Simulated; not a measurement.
# PO: from a guess to a relaxed structure, part 2 of 4

The task: take a trial cell of PO to zero force and stress.

DFT PBE, scalar-relativistic, plane waves, PAW.

### Step 4. Coarse relaxation

File input.yaml:

```yaml
crystal:
  lattice:
    - [2.79929737, 0.0, 0.0]
    - [-1.39149034, 2.4289546, 0.0]
    - [0.0, 0.0, 15.0]
  atoms:
    - { symbol: P, position: [0.97873999, 0.98259599, 0.50188997] }
    - { symbol: O, position: [0.67600653, 0.3398855, 0.49811003] }
  periodic: [true, true, false]
basis:
  ecutwfc: 420
kpoints:
  mp_grid: { grid: [8, 8, 1] }
hamiltonian:
  xc: pbe
scf:
  occupations: { method: gaussian, width: 0.1 }
  lower_state_search: "off"
output:
  forces: true
  stress: true
  eigenvalues: true
relax:
  adjacent_minimum: "off"
  f_tol: 0.04
  max_steps: 70
  cell: { stress_2d_tol: 0.16 }
```

The run is started by

```bash
dft run input.yaml --threads 1 --pin off --max-ram 2048MiB --backend cpu --events-out ev --progress --plain --runs-dir out
```

The log of the run:

```text
Warning: crystal.periodic: the lattice vector that does not repeat stood 0.000° off the slab's normal, 15.000 Å along it as the deck builds it. The run solves the slab on a vector along the normal, 23.913 Å long, with every atom where it was (on the deck's vector they left 14.94 Å outside them, and the widest stretch free of ions among them is 0.06 Å). A fractional position that the run reports is one of the run's cell, which starts as this one, and not of the deck's: it goes into a deck with that cell's vectors. The slab on that cell runs as it stands in a deck that lists each atom with its symbol and moment, types crystal.periodic and leaves out crystal.checkpoint, crystal.saddle_side, crystal.structure_sha256, crystal.space_group, crystal.setting, crystal.reduce_to_primitive, crystal.supercell, crystal.defects and each atom's wyckoff. Where those keys changed the vectors of the plane, lay the indices of each lattice_plane and lattice_line anew on these rows. Along the normal they count this vector already. An outside_sphere can name other atoms there (type this run's as sites). In the order of the run's atom list the slab is: crystal.lattice: [[2.79929737, 0.0, 0.0], [-1.39149034, 2.4289546, 0.0], [0.0, -0.0, 23.913398200000003]]; position: [0.9787399899999998, 0.9825959899999999, 0.3148172203313203]; position: [0.6760065299999998, 0.3398855, 0.3124462022298444];
Warning: RAYON_NUM_THREADS=1 ignored (pool sized by the plan → 1); use --threads N
crystal.periodic: the lattice vector that does not repeat stood 0.000° off the slab's normal, 15.000 Å along it as the deck builds it. The run solves the slab on a vector along the normal, 23.913 Å long, with every atom where it was (on the deck's vector they left 14.94 Å outside them, and the widest stretch free of ions among them is 0.06 Å). A fractional position that the run reports is one of the run's cell, which starts as this one, and not of the deck's: it goes into a deck with that cell's vectors. The slab on that cell runs as it stands in a deck that lists each atom with its symbol and moment, types crystal.periodic and leaves out crystal.checkpoint, crystal.saddle_side, crystal.structure_sha256, crystal.space_group, crystal.setting, crystal.reduce_to_primitive, crystal.supercell, crystal.defects and each atom's wyckoff. Where those keys changed the vectors of the plane, lay the indices of each lattice_plane and lattice_line anew on these rows. Along the normal they count this vector already. An outside_sphere can name other atoms there (type this run's as sites). In the order of the run's atom list the slab is: crystal.lattice: [[2.79929737, 0.0, 0.0], [-1.39149034, 2.4289546, 0.0], [0.0, -0.0, 23.913398200000003]]; position: [0.9787399899999998, 0.9825959899999999, 0.3148172203313203]; position: [0.6760065299999998, 0.3398855, 0.3124462022298444];
Engine: dft, aarch64-unknown-linux-gnu
Pseudopotentials: kind: paw
Pseudopotential: P, paw, valence charge 5, recommended cutoff 420 eV (normal), P.paw
Pseudopotential: O, paw, valence charge 6, recommended cutoff 420 eV (normal), O.paw
Functional definition: PBE
  parameter kappa = 0.804
  parameter beta = 0.06672455060314922
  exchange = pbe_x(kappa = kappa, mu = beta*pi^2/3)
  correlation = pbe_c(beta = beta)
Crystal: 2 atoms, lattice volume = 162.596 Å³
Basis set: ecut = 420 eV, 3211 PW (Γ), exchange–correlation on 40×40×320 points (8 copies of the dense FFT grid, shifted against one another)
Bands: 10, of which v1, the nominal top of the filled ones, is band 6 counted from 1 (5 counted from 0)
Symmetry: 1 space group operations
Space group: P1 (ITA 1), of the structure as read, at distance tolerance 5.5e-5 Å
k-points: 34 of 64 (time reversal used)
Non-local potential: P, projectors of the file, l = 0: 2, l = 1: 2, l = 2: 2
Non-local potential: O, projectors of the file, l = 0: 2, l = 1: 2, l = 2: 1
PAW form: soft (Blöchl's): semilocal exchange-correlation on the pseudo side does not see the compensation charge
PAW one-centre angular grid: P, 110 points (default); XC on 64 Gauss nodes
PAW one-centre angular grid: O, 110 points (default); XC on 64 Gauss nodes
Initial density: superposition of atomic densities (neutral atoms: chi_scale 0, normalization atom), corrected by the library's trained network
Initial wavefunctions: pseudopotential atomic-orbital guess
Functional: x = pbe(κ = 0.804, μ = 0.2195149727645171), c = pbe(β = 0.06672455060314922)
SCF iter   1: F=—  HF=-1316.993358 eV  |F-HF|=—  |Δ(HF+E_count)|=         —  Δρ=6.96e-3  dr2=3.32e-1  ethr=1.77e-3  ⟨swp⟩=12.9  Hψ=4661  notcnv=0
preconditioner: auto → LDOS  [metal: Δε(μ)=0.016 eV  Ē_g=14.024 eV  σ=0.100 eV  W_gap=0.09  n_scr=12 (ndim 8)  ℏωp=8.7 eV  f_vac=0.740  D(μ)=1.71/eV (n_scr^D=10)  β→1.0]
SCF iter   2: F=—  HF=-1316.902520 eV  |F-HF|=—  |Δ(HF+E_count)|=   9.08e-2  Δρ=9.72e-3  dr2=2.67e-1  ethr=1.77e-3  ⟨swp⟩=4.4  Hψ=1142  notcnv=0  defer=8
SCF iter   3: F=—  HF=-1316.899042 eV  |F-HF|=—  |Δ(HF+E_count)|=   3.48e-3  Δρ=6.81e-3  dr2=2.20e-1  ethr=1.77e-3  ⟨swp⟩=4.4  Hψ=1016  notcnv=0  defer=9
SCF iter   4: F=—  HF=-1316.876952 eV  |F-HF|=—  |Δ(HF+E_count)|=   2.21e-2  Δρ=3.20e-3  dr2=5.41e-2  ethr=1.77e-3  ⟨swp⟩=2.6  Hψ=554  notcnv=0  defer=10
SCF iter   5: F=—  HF=-1316.870053 eV  |F-HF|=—  |Δ(HF+E_count)|=   6.90e-3  Δρ=8.94e-4  dr2=3.06e-3  ethr=4.92e-4  ⟨swp⟩=3.1  Hψ=655  notcnv=0  defer=9
SCF iter   6: F=—  HF=-1316.870097 eV  |F-HF|=—  |Δ(HF+E_count)|=   4.39e-5  Δρ=2.38e-4  dr2=1.01e-4  ethr=2.78e-5  ⟨swp⟩=2.8  Hψ=666  notcnv=0  defer=9
SCF iter   7: F=—  HF=-1316.870100 eV  |F-HF|=—  |Δ(HF+E_count)|=   2.70e-6  Δρ=8.59e-5  dr2=2.21e-5  ethr=9.18e-7  ⟨swp⟩=3.3  Hψ=684  notcnv=0  defer=9
SCF iter   8: F=—  HF=-1316.870091 eV  |F-HF|=—  |Δ(HF+E_count)|=   8.51e-6  Δρ=2.57e-5  dr2=1.56e-6  ethr=2.01e-7  ⟨swp⟩=2.5  Hψ=521  notcnv=0  defer=9
iter 9 did not close the SCF: its close was put off until two iterations running show no level that it waits for move by more than its bar (scf_convergence_deferred on its scf_iter line)
SCF iter   9: F=-1316.870092 eV  HF=-1316.870092 eV  |F-HF|=4.96e-8  |Δ(HF+E_count)|=   2.55e-7  Δρ=5.17e-6  dr2=3.98e-8  ethr=9.09e-10  ⟨swp⟩=14.7  Hψ=3466  notcnv=0
iter 10 did not close the SCF: its close was put off until two iterations running show no level that it waits for move by more than its bar (scf_convergence_deferred on its scf_iter line)
SCF iter  10: F=-1316.870092 eV  HF=-1316.870092 eV  |F-HF|=1.55e-8  |Δ(HF+E_count)|=   5.10e-8  Δρ=1.32e-6  dr2=2.85e-9  ethr=3.62e-10  ⟨swp⟩=6.1  Hψ=1883  notcnv=0
SCF iter  11: F=-1316.870092 eV  HF=-1316.870092 eV  |F-HF|=2.50e-9  |Δ(HF+E_count)|=   1.38e-8  Δρ=3.76e-7  dr2=3.19e-10  ethr=2.59e-11  ⟨swp⟩=4.8  Hψ=1717  notcnv=0
SCF 1 converged in 11 iterations: F = -1316.870092 eV  dr2 = 3.19e-10
relax step   1: F+E_penalty+E_count = -1316.87009172 eV  Δ(F+E_penalty+E_count) = +0.000e0 eV  max|allowed force component| = 1.384e0 eV/Å  Δτ_max = 0.0000 Å  P = +45.344 N/m  Ω = 162.596 Å³  fix = [c, alpha, beta]  reactions: c +0.000 N/m; alpha +0.000, beta +0.000 N/m/rad  (11 SCF iters, dr2 threshold 1.00e-7 eV, accepted)
[... from here on, the SCF cycles and remarks between the steps are left out, and one step in 2 is shown ...]
relax step   2: F+E_penalty+E_count = -1318.42487484 eV  Δ(F+E_penalty+E_count) = -1.555e0 eV  max|allowed force component| = 1.338e0 eV/Å  Δτ_max = 0.0155 Å  P = +28.832 N/m  Ω = 178.415 Å³  energy of the carried Pulay correction = -5.180e-3 eV  fix = [c, alpha, beta]  reactions: c +0.000 N/m; alpha +0.000, beta +0.000 N/m/rad  (9 SCF iters, dr2 threshold 2.00e-7 eV, accepted)
relax step   4: F+E_penalty+E_count = -1320.35971714 eV  Δ(F+E_penalty+E_count) = -7.970e-1 eV  max|allowed force component| = 7.536e-1 eV/Å  Δτ_max = 0.1925 Å  P = -3.357 N/m  Ω = 211.440 Å³  energy of the carried Pulay correction = -1.459e-2 eV  fix = [c, alpha, beta]  reactions: c +0.000 N/m; alpha -0.000, beta -0.000 N/m/rad  (10 SCF iters, dr2 threshold 2.00e-7 eV, accepted)
relax step   6: F+E_penalty+E_count = -1320.96958261 eV  Δ(F+E_penalty+E_count) = -3.362e-1 eV  max|allowed force component| = 1.544e0 eV/Å  Δτ_max = 0.0538 Å  P = -2.966 N/m  Ω = 187.626 Å³  energy of the carried Pulay correction = -7.982e-3 eV  fix = [c, alpha, beta]  reactions: c -0.000 N/m; alpha +0.000, beta -0.000 N/m/rad  (8 SCF iters, dr2 threshold 2.00e-7 eV, accepted)
relax step   8: F+E_penalty+E_count = -1321.48975000 eV  Δ(F+E_penalty+E_count) = -1.525e-1 eV  max|allowed force component| = 8.411e-1 eV/Å  Δτ_max = 0.0940 Å  P = +0.010 N/m  Ω = 169.644 Å³  energy of the carried Pulay correction = -2.369e-3 eV  fix = [c, alpha, beta]  reactions: c -0.000 N/m; alpha +0.000, beta +0.000 N/m/rad  (9 SCF iters, dr2 threshold 2.00e-7 eV, accepted)
relax step  10: F+E_penalty+E_count = -1321.80465655 eV  Δ(F+E_penalty+E_count) = -2.083e-1 eV  max|allowed force component| = 1.098e0 eV/Å  Δτ_max = 0.0416 Å  P = +0.100 N/m  Ω = 157.659 Å³  energy of the carried Pulay correction = +1.721e-3 eV  fix = [c, alpha, beta]  reactions: c -0.000 N/m; alpha -0.000, beta -0.000 N/m/rad  (8 SCF iters, dr2 threshold 2.00e-7 eV, accepted)
relax step  12: F+E_penalty+E_count = -1322.01189707 eV  Δ(F+E_penalty+E_count) = -4.644e-2 eV  max|allowed force component| = 6.007e-2 eV/Å  Δτ_max = 0.0281 Å  P = +1.159 N/m  Ω = 155.339 Å³  energy of the carried Pulay correction = +2.549e-3 eV  fix = [c, alpha, beta]  reactions: c +0.000 N/m; alpha +0.000, beta -0.000 N/m/rad  (8 SCF iters, dr2 threshold 2.00e-7 eV, accepted)
relax step  14: F+E_penalty+E_count = -1322.01982979 eV  Δ(F+E_penalty+E_count) = -1.282e-3 eV  max|allowed force component| = 1.161e-1 eV/Å  Δτ_max = 0.0083 Å  P = -0.036 N/m  Ω = 160.936 Å³  energy of the carried Pulay correction = +5.729e-4 eV  fix = [c, alpha, beta]  reactions: c -0.000 N/m; alpha -0.000, beta -0.000 N/m/rad  (8 SCF iters, dr2 threshold 2.00e-7 eV, accepted)
relax step  16: F+E_penalty+E_count = -1322.02064308 eV  Δ(F+E_penalty+E_count) = -1.215e-4 eV  max|allowed force component| = 1.580e-3 eV/Å  Δτ_max = 0.0022 Å  P = -0.008 N/m  Ω = 160.627 Å³  energy of the carried Pulay correction = +6.802e-4 eV  fix = [c, alpha, beta]  reactions: c -0.000 N/m; alpha +0.000, beta +0.000 N/m/rad  (4 SCF iters, dr2 threshold 1.58e-7 eV, accepted)
relax step  18: F+E_penalty+E_count = -1322.13962527 eV  Δ(F+E_penalty+E_count) = -3.848e-2 eV  max|allowed force component| = 1.767e-2 eV/Å  Δτ_max = 0.0057 Å  P = +0.793 N/m  Ω = 165.868 Å³  energy of the carried Pulay correction = -2.750e-3 eV  fix = [c, alpha, beta]  reactions: c -0.000 N/m; alpha +0.000, beta -0.000 N/m/rad  (8 SCF iters, dr2 threshold 2.00e-7 eV, accepted)
relax step  20: F+E_penalty+E_count = -1322.15840784 eV  Δ(F+E_penalty+E_count) = -1.173e-3 eV  max|allowed force component| = 1.343e-1 eV/Å  Δτ_max = 0.0040 Å  P = +0.473 N/m  Ω = 169.213 Å³  energy of the carried Pulay correction = -4.364e-3 eV  fix = [c, alpha, beta]  reactions: c -0.000 N/m; alpha +0.000, beta -0.000 N/m/rad  (7 SCF iters, dr2 threshold 2.00e-7 eV, accepted)
relax step  22: F+E_penalty+E_count = -1322.16230881 eV  Δ(F+E_penalty+E_count) = -3.901e-3 eV  max|allowed force component| = 7.487e-2 eV/Å  Δτ_max = 0.0148 Å  P = +0.146 N/m  Ω = 172.441 Å³  energy of the carried Pulay correction = -5.774e-3 eV  fix = [c, alpha, beta]  reactions: c -0.000 N/m; alpha -0.000, beta -0.000 N/m/rad  (10 SCF iters, accepted)
relax step  24: F+E_penalty+E_count = -1322.16312228 eV  Δ(F+E_penalty+E_count) = +1.030e-4 eV  max|allowed force component| = 2.366e-3 eV/Å  Δτ_max = 0.0006 Å  P = -0.007 N/m  Ω = 173.979 Å³  energy of the carried Pulay correction = -6.523e-3 eV  fix = [c, alpha, beta]  reactions: c -0.000 N/m; alpha +0.000, beta +0.000 N/m/rad  (5 SCF iters, dr2 threshold 6.95e-8 eV, accepted)
relax step  26: F+E_penalty+E_count = -1322.18785927 eV  Δ(F+E_penalty+E_count) = -3.258e-3 eV  max|allowed force component| = 4.682e-3 eV/Å  Δτ_max = 0.0032 Å  P = +0.189 N/m  Ω = 175.811 Å³  energy of the carried Pulay correction = -8.611e-4 eV  fix = [c, alpha, beta]  reactions: c +0.000 N/m; alpha +0.000, beta -0.000 N/m/rad  (7 SCF iters, dr2 threshold 2.00e-7 eV, accepted)
relax step  28: F+E_penalty+E_count = -1322.18934535 eV  Δ(F+E_penalty+E_count) = -1.907e-3 eV  max|allowed force component| = 1.542e-2 eV/Å  Δτ_max = 0.0000 Å  P = -0.005 N/m  Ω = 177.086 Å³  fix = [c, alpha, beta]  reactions: c -0.000 N/m; alpha +0.000, beta +0.000 N/m/rad  stress off target by 5.79e-2 N/m on what of the cell is left free  SCF on the basis re-selected at this cell (its energy is not comparable with the rows above)  (6 SCF iters)
[... 1 line left out ...]
SCF converged after 6 iterations
Free energy (F): -1322.189345 eV
Harris-Foulkes:  -1322.189345 eV  (|F-HF|=6.30e-10)
Internal energy: -1322.185457 eV  (E = F + TS)
E sigma→0 (E₀):  -1322.187401 eV
Entropy (-TS):   -0.003889 eV (-1.944 meV/atom)
Fermi energy:    -4.325103 eV
--- Per-component energies (eV) ---
  E_band       = -155.949821
  E_kinetic    = 245.949149
  E_local      = -8092.814665  (includes V_loc(G=0)·N_el)
  E_nonlocal   = 81.164813
  E_hartree    = 3903.268850
  E_xc         = -134.381858
  E_vxc        = -153.737744  (∫ρ·V_xc dr)
  E_paw        = -727.170772  (= ΣΔE_a)
  E_vpaw       = -43.051564  (= ΣTr[D̂ρ^β])
  E_aug_tail   = 0.002438  (compensation charges beyond the density's cutoff)
  E_ewald      = 3401.796588
  E_smearing   = -0.003889  (= −TS)
  E_closure    = -0.000000  (closes the sum)
  Σ components = -1322.189345   (vs F -1322.189345, Δ=0.00e0)
--- Forces (eV/Å), atoms counted from 1 ---
  atom   1  P     -0.00014105    -0.00010253     0.01542293
  atom   2  O      0.00014144     0.00010265    -0.01542385
  max |Σ_I F_I| component: 9.22e-7 eV/Å
--- 2D stress c σ (N/m, compression-positive) ---
       -0.052270       0.023658      -0.000000
        0.023658       0.041764      -0.000000
       -0.000000      -0.000000      -0.000000
  P = ½ c Tr σ = -0.0053 N/m
--- Band table (eV; the first three rows and the last of 34) ---
  k-point 0: bands = ["-27.9345", "-15.5196", "-12.0585", "-9.6405", "-9.3731", "-4.5604", "-0.8862 (-0.8979°)", "-0.0972", "0.2281", "0.2504"]
  k-point 1: bands = ["-27.7607", "-15.5216", "-12.9220", "-9.5054", "-9.2139", "-3.7182", "-0.5168 (-0.5307°)", "-0.1120", "0.0873", "0.5851"]
  k-point 2: bands = ["-27.2928", "-16.2853", "-13.4913", "-9.1528", "-9.1215", "-2.7101", "-1.3195", "-0.2217 (-0.2217°)", "0.5542", "1.5830"]
  k-point 33: bands = ["-26.0761", "-17.1947", "-11.5657", "-10.7493", "-8.2249", "-7.7563", "-2.2195", "0.8980", "2.6417", "3.1928"]
  ° read free of the cell's end (the report's vacuum.weakly_bound_levels)
--- Relaxed structure (25 steps of the walk, 24 accepted, 3 SCFs on fresh bases) ---
  F+E_penalty+E_count = -1322.18934535 eV   max|allowed force component| = 1.542e-2 eV/Å   (the final SCF, on the basis selected at the relaxed cell)
  cell:  # Å, volume = 177.0862 Å³
    - [2.696615090699145, 0.733233077560644, -4.7873565690109393e-110]
    - [-0.704220999855046, 2.554668126347477, 9.632431815546443e-110]
    - [-4.089667828328806e-109, 7.140390556094706e-109, 23.913398200000003]
  atoms:
    - { symbol: P, position: [0.8273808036638302, 0.9112415888069006, 0.33534580108876233] }
    - { symbol: O, position: [0.8273657163361694, 0.4112399011930996, 0.2919176214724023] }
```

Wall time 9 min (1 thread of Arm Neoverse N1, shared host); peak memory 0.53 GiB.

Relaxation path:

```
step  energy from step 1 (eV/cell)  largest force component (eV/Å)  area (Å²)
   1                        0.0000                          1.3844      6.799
   2                       -1.5548                          1.3382      7.461
   3                       -2.6926                          1.9395      8.156
   4                       -3.4896                          0.7536      8.842
   5                       -3.7633                          1.3074      8.363
   6                       -4.0995                          1.5444      7.846
   7                       -4.4672                          0.5272      7.417
   8                       -4.6197                          0.8411      7.094
   9                       -4.7263                          1.1349      6.808
  10                       -4.9346                          1.0976      6.593
  11                       -5.0954                          1.2200      6.435
  12                       -5.1418                          0.0601      6.496
  13                       -5.1485                          0.0029      6.589
  14                       -5.1497                          0.1161      6.730
  15                       -5.1504                          0.0502      6.714
  16                       -5.1506                          0.0016      6.717
  17                       -5.2311                          0.0047      6.717
  18                       -5.2695                          0.0177      6.936
  19                       -5.2871                          0.1056      7.052
  20                       -5.2883                          0.1343      7.076
  21                       -5.2653                          0.3323      7.400
  22                       -5.2922                          0.0749      7.211
  23                       -5.2931                          0.0394      7.261
  24                       -5.2930                          0.0024      7.275
  25                       -5.3145                          0.0023      7.275
  26                       -5.3178                          0.0047      7.352
  27                       -5.3173                          0.0147      7.405
  28                       -5.3193                          0.0154      7.405
```

Step 1 is the start. The plane-wave basis is chosen anew at steps 17, 25, 28, where the geometry repeats and the energy can jump. Not accepted: step 21. The program itself set the box along c to 23.9 Å, to cut off the images.

```
                                            before         after
                                 a (Å)       2.799         2.795
                                 b (Å)       2.799         2.650
                                 γ (°)       119.8          90.2
                        area (Å²/atom)        3.40          3.70
thickness between outermost nuclei (Å)        0.06          1.04
                 shortest distance (Å)       1.563         1.683
                           layer group  p1 (No. 1)  p112 (No. 3)
```

### Step 5. Spin check on a coarse mesh

File input.yaml:

```yaml
crystal:
  lattice:
    - [2.6966150907, 0.7332330776, 0.0]
    - [-0.7042209999, 2.5546681263, 0.0]
    - [0.0, 0.0, 23.9133982]
  atoms:
    - { symbol: P, position: [0.8273808037, 0.9112415888, 0.3353458011] }
    - { symbol: O, position: [0.8273657163, 0.4112399012, 0.2919176215], spin: 1.0 }
  periodic: [true, true, false]
basis:
  ecutwfc: 420
kpoints:
  mp_grid: { grid: [6, 6, 1] }
hamiltonian:
  xc: pbe
scf:
  occupations: { method: gaussian, width: 0.1 }
  lower_state_search: "off"
output:
  forces: true
  stress: true
  eigenvalues: true
  populations: true
magnetization:
  spin_polarized: true
```

The run is started by

```bash
dft run input.yaml --threads 1 --pin off --max-ram 2048MiB --backend cpu --events-out ev --progress --plain --runs-dir out
```

The log of the run, shortened:

```text
[...]
SCF converged after 15 iterations
Magnetization: 0.0000 μB (5.5000 up, 5.5000 down)
Absolute magnetization: 0.0000 μB (∫|ρ↑−ρ↓|, with the PAW one-centre terms)
Spin contamination: 0.0000 ħ² per cell (⟨S²⟩ above its minimum at these occupations)
Per-site moments (μB) at R_I (Å): [(4.6997435023136705e-9, 0.694432233612666), (1.3787924246155e-7, 0.694432233612666)]
Free energy (F): -1322.271658 eV
[...]
  P = ½ c Tr σ = -0.9138 N/m
--- Band table (eV; the first three rows and the last of 40) ---
  k-point 0 ↑: bands = ["-27.9017", "-15.4746", "-12.0358", "-9.5786", "-9.3190", "-4.5635", "-0.8446 (-0.8535°)", "-0.0692", "0.0556", "0.2804"]
[...]
  ° read free of the cell's end (the report's vacuum.weakly_bound_levels)
--- Löwdin populations: 2 sites ---
  site symbol       q [e]    m [muB]
     0      P      4.2099    -0.0000
     1      O      6.6112     0.0000
  spilling = 0.016259 (of n_electrons = 11.000000)
```

Run time: 34 s. Hardware: 1 thread of Arm Neoverse N1, shared host; peak memory 0.47 GiB.

Site by site:

```
atom  Löwdin electrons
  P1              4.21
  O2              6.61
```

The Löwdin counts miss 0.18 of the 11 electrons, which the atomic orbitals do not span, so they are no charges.

The same cell is solved with trial moments on O. The largest site moment that stays is 0.00 μB and the cell's total 0.00 μB. The workflow keeps spin only above 0.25 μB on a site, so the next run goes without spin.

(Continued in part 3 of 4.)
